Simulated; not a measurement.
# NaTi4Pd: what a guessed cell relaxes into, part 2 of 2

Where does this trial cell of NaTi4Pd go when cell and atoms are let free?

DFT PBE, scalar-relativistic, plane waves, PAW. Earlier steps stand in the parts before.

**4. Relaxation on the finer mesh**

The end of the coarse run is made exact in the group found at a tolerance of 0.06 Å and reduced to its primitive cell.

The input, input.yaml:

```yaml
crystal:
  lattice:
    - [0.0, 3.7839558109, 3.7839558109]
    - [3.7839558109, 0.0, 3.7839558109]
    - [3.7839558109, 3.7839558109, 0.0]
  atoms:
    - { symbol: Na, position: [0.5, 0.5, 0.5] }
    - { symbol: Ti, position: [0.6311831213, 0.1229389596, 0.1229389596] }
    - { symbol: Ti, position: [0.1229389596, 0.1229389596, 0.1229389596] }
    - { symbol: Ti, position: [0.1229389596, 0.6311831213, 0.1229389596] }
    - { symbol: Ti, position: [0.1229389596, 0.1229389596, 0.6311831213] }
    - { symbol: Pd, position: [0.75, 0.75, 0.75] }
basis:
  ecutwfc: 420
kpoints:
  mp_grid: { grid: [8, 8, 8] }
hamiltonian:
  xc: pbe
scf:
  occupations: { method: gaussian, width: 0.1 }
output:
  forces: true
  stress: true
  eigenvalues: true
  write_density: true
  write_potential: true
  elf: true
  volumetric_format: npy
relax:
  adjacent_minimum: "off"
  f_tol: 0.01
  max_steps: 80
  cell: { stress_tol: 0.05 }
```

Launch:

```bash
dft run input.yaml --threads 1 --pin off --max-ram 2048MiB --backend cpu --events-out ev --progress --plain --runs-dir out
```

Log, shortened:

```text
Warning: RAYON_NUM_THREADS=1 ignored (pool sized by the plan → 1); use --threads N
[...]
Pseudopotentials: kind: paw
Pseudopotential: Na, paw, valence charge 9, recommended cutoff 420 eV (normal), Na.paw
Pseudopotential: Ti, paw, valence charge 12, recommended cutoff 420 eV (normal), Ti.paw
Pseudopotential: Pd, paw, valence charge 18, recommended cutoff 420 eV (normal), Pd.paw
Functional definition: PBE
[...]
Crystal: 6 atoms, lattice volume = 108.360 Å³
Basis set: ecut = 420 eV, 2085 PW (Γ), exchange–correlation on 72×72×72 points (8 copies of the dense FFT grid, shifted against one another)
Bands: 45, of which v1, the nominal top of the filled ones, is band 38 counted from 1 (37 counted from 0)
Symmetry: 24 space group operations
Space group: F-43m (ITA 216), of the structure as read, at distance tolerance 4.8e-5 Å
k-points: 29 of 512 (time reversal used)
[...]
  P = ⅓ Tr σ = -0.0255 GPa (-0.255 kbar)
--- Band table (eV; the first three rows and the last of 29) ---
[...]
--- Relaxed structure (2 steps of the walk, 2 accepted, 1 SCFs on fresh bases) ---
  F+E_penalty+E_count = -18455.44405704 eV   max|allowed force component| = 2.372e-3 eV/Å   (the final SCF, on the basis selected at the relaxed cell)
  cell:  # Å, volume = 108.4967 Å³
    - [8.279979553455333e-35, 3.7855492696468165, 3.7855492696468165]
    - [3.7855492696468165, -2.547686016447794e-35, 3.7855492696468165]
    - [3.7855492696468165, 3.7855492696468165, 2.4839938660366e-34]
  atoms:
    - { symbol: Na, position: [0.49999999999999994, 0.49999999999999994, 0.49999999999999994] }
    - { symbol: Ti, position: [0.631528433571532, 0.12282385547615593, 0.12282385547615593] }
    - { symbol: Ti, position: [0.1228238554761559, 0.1228238554761559, 0.1228238554761559] }
    - { symbol: Ti, position: [0.12282385547615593, 0.631528433571532, 0.12282385547615593] }
    - { symbol: Ti, position: [0.1228238554761559, 0.1228238554761559, 0.631528433571532] }
    - { symbol: Pd, position: [0.75, 0.75, 0.75] }
```

Run time: 84 s. Hardware: 1 thread of Arm Neoverse N1, shared host; peak memory 0.48 GiB.

Relaxation path:

```
step  E - E(step 1) (eV/cell)  largest force component (eV/Å)  pressure (GPa)  volume (Å³)
   1                   0.0000                          0.0165            0.07       108.36
   2                  -0.0001                          0.0024           -0.03       108.50
   3                  -0.0001                          0.0024           -0.03       108.50
```

Step 1 is the start. Step 3 repeats the geometry before it on a plane-wave basis chosen anew for that cell, so its energy need not be comparable with the rows above.

Lengths and angles in the start's conventional setting:

|  | before | after | change |
| --- | --- | --- | --- |
| a (Å) | 7.568 | 7.571 | 0.0 % |
| b (Å) | 7.568 | 7.571 | 0.0 % |
| c (Å) | 7.568 | 7.571 | 0.0 % |
| volume (Å³/atom) | 18.06 | 18.08 | +0.1 % |
| shortest distance (Å) | 2.632 | 2.630 | -0.1 % |
| space group (0.01 Å) | F-43m | F-43m | same |

Forces and stress were held to the start's 24 operations: a distortion of lower symmetry was not tested.

The maps below are laid out on this run's own conventional cell (a, b, c = 7.571, 7.571, 7.571 Å).

Density in a lattice plane of the grid's cell (edges 7.57 and 7.57 Å, at 0.123 of the third edge), which holds Ti.

Ten even steps from '0' (0.08 e/Å³) to '9' (9.48 e/Å³):
```
013420000000000000000000
038972000000000000000000
027972000000000000000000
002320000000000000000000
000000000000000000000000
000000002320000000000000
000000027972000000000000
000000027983000000000000
000000002431000000000000
000000000000000000000000
000000000000013420000000
000000000000038972000000
000000000000027972000000
000000000000002320000000
000000000000000000000000
000000000000000000002320
000000000000000000027972
000000000000000000027983
000000000000000000002431
000000000000000000000000
```
Columns run along the first of these edges and rows up along the second, over one cell in 24 and 20 even steps from the bottom left corner. Atoms in the plane (fractional): Ti at (0.12, 0.88), Ti at (0.62, 0.38), Ti at (0.38, 0.62), Ti at (0.88, 0.12).

ELF in the same plane.

Values, 12 rows by 12 columns:
```
0.20 0.54 0.56 0.16 0.37 0.13 0.05 0.11 0.32 0.37 0.39 0.43
0.15 0.56 0.55 0.22 0.50 0.37 0.31 0.32 0.22 0.25 0.29 0.39
0.16 0.16 0.22 0.25 0.22 0.16 0.16 0.37 0.24 0.32 0.25 0.37
0.31 0.37 0.50 0.22 0.55 0.56 0.14 0.39 0.29 0.24 0.22 0.32
0.04 0.13 0.37 0.16 0.56 0.54 0.20 0.43 0.39 0.37 0.32 0.11
0.12 0.04 0.31 0.16 0.15 0.20 0.22 0.20 0.14 0.16 0.31 0.05
0.05 0.11 0.32 0.37 0.39 0.43 0.20 0.54 0.56 0.16 0.37 0.13
0.31 0.32 0.22 0.25 0.29 0.39 0.15 0.56 0.55 0.22 0.50 0.37
0.16 0.37 0.24 0.32 0.25 0.37 0.16 0.16 0.22 0.25 0.22 0.16
0.14 0.39 0.29 0.24 0.22 0.32 0.31 0.37 0.50 0.22 0.55 0.56
0.20 0.43 0.39 0.37 0.32 0.11 0.04 0.13 0.37 0.16 0.56 0.54
0.22 0.20 0.14 0.16 0.31 0.05 0.12 0.04 0.31 0.16 0.15 0.20
```
Columns run along the first of these edges and rows up along the second, over one cell in 12 and 12 even steps from the bottom left corner. Atoms in the plane (fractional): Ti at (0.12, 0.88), Ti at (0.62, 0.38), Ti at (0.38, 0.62), Ti at (0.88, 0.12).

Both are smooth fields of the valence electrons: close to the nuclei they are not physical.

Outside the cores ELF peaks at 0.59 between the atoms, 1.7 Å from Ti.

**5. Variant: ecutwfc 200 eV, mp_grid.grid [5, 5, 5], accuracy low**

The input, input.yaml:

```yaml
crystal:
  lattice:
    - [0.0, 3.7855492696, 3.7855492696]
    - [3.7855492696, 0.0, 3.7855492696]
    - [3.7855492696, 3.7855492696, 0.0]
  atoms:
    - { symbol: Na, position: [0.5, 0.5, 0.5] }
    - { symbol: Ti, position: [0.6315284336, 0.1228238555, 0.1228238555] }
    - { symbol: Ti, position: [0.1228238555, 0.1228238555, 0.1228238555] }
    - { symbol: Ti, position: [0.1228238555, 0.6315284336, 0.1228238555] }
    - { symbol: Ti, position: [0.1228238555, 0.1228238555, 0.6315284336] }
    - { symbol: Pd, position: [0.75, 0.75, 0.75] }
basis:
  ecutwfc: "200 eV"
kpoints:
  mp_grid: { grid: [5, 5, 5] }
hamiltonian:
  xc: pbe
scf:
  occupations: { method: gaussian, width: 0.1 }
output:
  forces: true
  eigenvalues: true
  stress: true
accuracy: low
```

Launch:

```bash
dft run input.yaml --threads 1 --pin off --max-ram 2048MiB --backend cpu --events-out ev --progress --plain --runs-dir out
```

Log, shortened:

```text
Warning: basis.ecutwfc = 200 eV is below the records' recommended 420 eV, and the density's cutoff is lower with it unless basis.ecutrho_ratio is high enough to keep the records' density cutoff: compare with a run at a higher cutoff
Warning: RAYON_NUM_THREADS=1 ignored (pool sized by the plan → 1); use --threads N
[...]
Pseudopotentials: kind: paw
Pseudopotential: Na, paw, valence charge 9, recommended cutoff 420 eV (normal), Na.paw
Pseudopotential: Ti, paw, valence charge 12, recommended cutoff 420 eV (normal), Ti.paw
Pseudopotential: Pd, paw, valence charge 18, recommended cutoff 420 eV (normal), Pd.paw
Functional definition: PBE
[...]
Crystal: 6 atoms, lattice volume = 108.497 Å³
Basis set: ecut = 200 eV, 725 PW (Γ), exchange–correlation on 50×50×50 points (8 copies of the dense FFT grid, shifted against one another)
Bands: 45, of which v1, the nominal top of the filled ones, is band 38 counted from 1 (37 counted from 0)
Symmetry: 24 space group operations
[...]
k-points: 10 of 125 (time reversal used)
[...]
SCF iter   1: F=—  HF=-18422.601710 eV  |F-HF|=—  |Δ(HF+E_count)|=         —  Δρ=1.06e-1  dr2=7.42e0  ethr=1.77e-3  ⟨swp⟩=5.6  Hψ=1472  notcnv=0
[...]
SCF iter   9: F=-18418.856876 eV  HF=-18418.856876 eV  |F-HF|=9.71e-9  |Δ(HF+E_count)|=   6.40e-8  Δρ=2.47e-6  dr2=1.43e-8  ethr=1.33e-10  ⟨swp⟩=9.1  Hψ=1572  notcnv=0
[...]
SCF converged after 9 iterations
Free energy (F): -18418.856876 eV
[...]
E sigma→0 (E₀):  -18418.830271 eV
Entropy (-TS):   -0.053209 eV (-8.868 meV/atom)
Fermi energy:    11.805917 eV
[...]
--- Forces (eV/Å), atoms counted from 1 ---
  atom   1  Na     0.00000000    -0.00000000     0.00000000
  atom   2  Ti    -0.15807174     0.15807174     0.15807174
  atom   3  Ti    -0.15807174    -0.15807174    -0.15807174
  atom   4  Ti     0.15807174    -0.15807174     0.15807174
  atom   5  Ti     0.15807174     0.15807174    -0.15807174
  atom   6  Pd     0.00000000    -0.00000000    -0.00000000
[...]
--- Stress (GPa, compression-positive) ---
        5.669805      -0.000000      -0.000000
        0.000000       5.669805       0.000000
       -0.000000       0.000000       5.669805
  P = ⅓ Tr σ = 5.6698 GPa (56.698 kbar)
--- Band table (eV; the first three rows and the last of 10) ---
[...]
```

Wall time 4.6 s (1 thread of Arm Neoverse N1, shared host); peak memory 0.35 GiB.

```
    run     ending  energy change  pressure (GPa)  gap (eV)  force (eV/Å)  cycles   time
 step 4  converged              0             0.0      0.00          0.00       -   84 s
variant  converged  +6.10 eV/atom             5.7      0.00          0.27       9  4.6 s
```

Changing the cutoff, k-point mesh and accuracy level moves the energy by +6.10 eV/atom, and the pressure goes from 0.0 to 5.7 GPa and the largest force goes from 0.00 to 0.27 eV/Å. More than one kind of setting changed, and this run alone doesn't tell their shares apart. The log warns that the cutoff is under what these potentials recommend, so the shift holds truncation error. These settings are too coarse to quote as the system's properties.

**6. Summary of results**

What follows sums up all 2 parts. Changes of volume or cell count from the first structure of part 1.

| quantity | value |
| --- | --- |
| symmetry at the end (tolerance 0.05 Å) | space group F-43m (No. 216) |
| conventional cell | a = 7.571 Å, b = 7.571 Å, c = 7.571 Å, α = 90.00°, β = 90.00°, γ = 90.00° |
| volume | 18.08 Å³/atom |
| energy over the elements | +0.42 eV/atom |
| gap on the mesh | none (metal) |

What this shows: The space group F-43m (No. 216) is kept, and the volume per atom grows by 25.5 % from the first guess. The formation energy is positive, so the separate elements lie lower. No finished test with a distortion of lower symmetry is shown, so the end may be a saddle point.
